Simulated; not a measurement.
## Molecular dynamics of W₁₂C₁₂N

The input (input.yaml):

```yaml
crystal:
  lattice:
    - [5.66946, 0.0, 0.0]
    - [0.0, 5.5724, 0.0]
    - [0.0, 0.0, 17.546529]
  atoms:
    - { symbol: W, position: [0.0, 0.0, 0.0569913] }
    - { symbol: C, position: [0.00190853, 0.25152472, 0.14778867] }
    - { symbol: W, position: [0.25065136, 0.00139709, 0.20016017] }
    - { symbol: C, position: [0.25498279, 0.2488681, 0.29787336] }
    - { symbol: W, position: [0.00254783, 0.00241615, 0.34487255] }
    - { symbol: C, position: [-0.05434026, 0.22809456, 0.44015607] }
    - { symbol: W, position: [0.0, 0.5, 0.0569913] }
    - { symbol: C, position: [0.001603, 0.74947257, 0.1483019] }
    - { symbol: W, position: [0.24997235, 0.49765986, 0.20002619] }
    - { symbol: C, position: [0.24998595, 0.74443606, 0.29491764] }
    - { symbol: W, position: [-0.01480045, 0.50509386, 0.35563217] }
    - { symbol: C, position: [-0.22450666, 0.6230263, 0.45094538] }
    - { symbol: W, position: [0.5, 0.0, 0.0569913] }
    - { symbol: C, position: [0.50185752, 0.2505653, 0.14793902] }
    - { symbol: W, position: [0.75167324, 0.0012172, 0.19988698] }
    - { symbol: C, position: [0.75592724, 0.25261938, 0.29138497] }
    - { symbol: W, position: [0.5033529, 0.00531979, 0.34498705] }
    - { symbol: C, position: [0.73377181, 0.13871968, 0.4287188] }
    - { symbol: W, position: [0.5, 0.5, 0.0569913] }
    - { symbol: C, position: [0.49933585, 0.75082455, 0.1485585] }
    - { symbol: W, position: [0.75198996, 0.50243492, 0.20025498] }
    - { symbol: C, position: [0.74917727, 0.75425314, 0.29704402] }
    - { symbol: W, position: [0.50322638, 0.50292793, 0.34407759] }
    - { symbol: C, position: [0.25818579, 0.75028138, 0.39016269] }
    - { symbol: "N", position: [-0.31220273, 0.67794856, 0.50960902] }
basis:
  ecutwfc: 420.0
kpoints:
  mp_grid: { grid: [2, 2, 1] }
hamiltonian:
  xc: pbe
  pseudopotentials: { kind: paw, paw: { folder: soft_1 } }
scf:
  occupations: { method: fermi_dirac, width: 0.15 }
  lower_state_search: "off"
md:
  timestep: 1.5
  n_steps: 140
  ensemble: nvt_langevin
  temperature: 500.0
  initial_velocities: maxwell_boltzmann
  seed: 395451
  friction: 0.01
  constraints: [{ sites: [0, 6, 12, 18] }]
```

Command:

```bash
$ dft run input.yaml --threads 2 --pin off --max-ram 5120MiB --backend cpu --events-out ev --progress --plain --runs-dir out
```

It starts from a partly relaxed structure (largest force component 0.35 eV/Å).

Output, in part (step lines):

```
md step     0: t =     0.00 fs  T =   500.0 K  F+E_penalty+E_count = -128009.16408172 eV  E_kin = 1.357230 eV  (13 SCF iters)
md step     1: t =     1.50 fs  T =   470.4 K  F+E_penalty+E_count = -128009.12730867 eV  E_kin = 1.276983 eV  (8 SCF iters)
md step     2: t =     3.00 fs  T =   429.6 K  F+E_penalty+E_count = -128009.03142578 eV  E_kin = 1.166048 eV  (8 SCF iters)
md step     3: t =     4.50 fs  T =   397.3 K  F+E_penalty+E_count = -128008.91166849 eV  E_kin = 1.078479 eV  (8 SCF iters)
md step     4: t =     6.00 fs  T =   355.1 K  F+E_penalty+E_count = -128008.80486241 eV  E_kin = 0.963966 eV  (8 SCF iters)
md step     5: t =     7.50 fs  T =   346.0 K  F+E_penalty+E_count = -128008.71773997 eV  E_kin = 0.939164 eV  (5 SCF iters)
md step     6: t =     9.00 fs  T =   330.3 K  F+E_penalty+E_count = -128008.65030308 eV  E_kin = 0.896660 eV  (6 SCF iters)
md step     7: t =    10.50 fs  T =   310.2 K  F+E_penalty+E_count = -128008.60382468 eV  E_kin = 0.841920 eV  (6 SCF iters)
[... lines left out ...]
md step   140: t =   210.00 fs  T =   473.4 K  F+E_penalty+E_count = -128007.80670847 eV  E_kin = 1.285087 eV  (9 SCF iters)
```

The steps, from the saved trajectory:

```json
{"time (fs)": "0.0", "T (K)": "500", "potential energy less start (eV)": "0.000"}
{"time (fs)": "6.0", "T (K)": "355", "potential energy less start (eV)": "0.359"}
{"time (fs)": "12.0", "T (K)": "290", "potential energy less start (eV)": "0.598"}
{"time (fs)": "18.0", "T (K)": "242", "potential energy less start (eV)": "0.813"}
{"time (fs)": "24.0", "T (K)": "309", "potential energy less start (eV)": "0.708"}
{"time (fs)": "30.0", "T (K)": "288", "potential energy less start (eV)": "0.814"}
{"time (fs)": "36.0", "T (K)": "230", "potential energy less start (eV)": "0.966"}
{"time (fs)": "42.0", "T (K)": "257", "potential energy less start (eV)": "1.041"}
{"time (fs)": "48.0", "T (K)": "289", "potential energy less start (eV)": "1.025"}
{"time (fs)": "54.0", "T (K)": "388", "potential energy less start (eV)": "0.965"}
{"time (fs)": "60.0", "T (K)": "360", "potential energy less start (eV)": "1.051"}
{"time (fs)": "66.0", "T (K)": "395", "potential energy less start (eV)": "0.896"}
{"time (fs)": "72.0", "T (K)": "446", "potential energy less start (eV)": "0.713"}
{"time (fs)": "78.0", "T (K)": "493", "potential energy less start (eV)": "0.610"}
{"time (fs)": "84.0", "T (K)": "470", "potential energy less start (eV)": "0.728"}
{"time (fs)": "90.0", "T (K)": "470", "potential energy less start (eV)": "0.791"}
{"time (fs)": "96.0", "T (K)": "389", "potential energy less start (eV)": "1.005"}
{"time (fs)": "102.0", "T (K)": "329", "potential energy less start (eV)": "1.281"}
{"time (fs)": "108.0", "T (K)": "359", "potential energy less start (eV)": "1.312"}
{"time (fs)": "114.0", "T (K)": "304", "potential energy less start (eV)": "1.358"}
{"time (fs)": "120.0", "T (K)": "356", "potential energy less start (eV)": "1.303"}
{"time (fs)": "126.0", "T (K)": "392", "potential energy less start (eV)": "1.287"}
{"time (fs)": "132.0", "T (K)": "436", "potential energy less start (eV)": "1.144"}
{"time (fs)": "138.0", "T (K)": "447", "potential energy less start (eV)": "1.067"}
{"time (fs)": "144.0", "T (K)": "443", "potential energy less start (eV)": "1.064"}
{"time (fs)": "150.0", "T (K)": "478", "potential energy less start (eV)": "1.005"}
{"time (fs)": "156.0", "T (K)": "537", "potential energy less start (eV)": "0.806"}
{"time (fs)": "162.0", "T (K)": "518", "potential energy less start (eV)": "0.798"}
{"time (fs)": "168.0", "T (K)": "405", "potential energy less start (eV)": "1.118"}
{"time (fs)": "174.0", "T (K)": "340", "potential energy less start (eV)": "1.349"}
{"time (fs)": "180.0", "T (K)": "332", "potential energy less start (eV)": "1.580"}
{"time (fs)": "186.0", "T (K)": "326", "potential energy less start (eV)": "1.521"}
{"time (fs)": "192.0", "T (K)": "333", "potential energy less start (eV)": "1.630"}
{"time (fs)": "198.0", "T (K)": "455", "potential energy less start (eV)": "1.269"}
{"time (fs)": "204.0", "T (K)": "472", "potential energy less start (eV)": "1.398"}
{"time (fs)": "210.0", "T (K)": "473", "potential energy less start (eV)": "1.357"}
```

The run went to its last step. The mean temperature of the second half is 18 % below the set value. A run of 0.21 ps of so small a system gives no equilibrium averages. Limits of this set-up: coarse k mesh, thin slab, slab without dipole correction, odd electron count without spin.

Mean squared displacements from the first frame to the last: W 0.01 Å², C 0.02 Å², N 0.39 Å².

Last frame:

```xyz
25
Lattice="5.6695 0.0000 0.0000 0.0000 5.5724 0.0000 0.0000 0.0000 17.5465" Properties=species:S:1:pos:R:3
W 0.000 0.000 1.000
C 0.054 1.537 2.603
W 1.450 0.126 3.498
C 1.436 1.473 5.201
W -0.098 0.080 6.034
C -0.452 1.353 7.710
W 0.000 2.786 1.000
C -0.117 4.162 2.529
W 1.359 2.908 3.541
C 1.432 4.325 5.179
W -0.209 2.918 6.219
C -1.480 3.391 7.951
W 2.835 0.000 1.000
C 2.874 1.501 2.616
W 4.222 0.069 3.505
C 4.214 1.422 5.071
W 2.778 0.119 6.085
C 4.044 0.783 7.595
W 2.835 2.786 1.000
C 2.784 4.205 2.538
W 4.255 2.865 3.603
C 4.166 4.329 5.268
W 2.782 2.953 6.012
C 1.405 4.238 6.713
N -2.313 3.545 8.748
```

Time of the run: 21 min on 2 threads of Arm Neoverse V1, with other jobs on the host, peak memory 1.4 GiB.
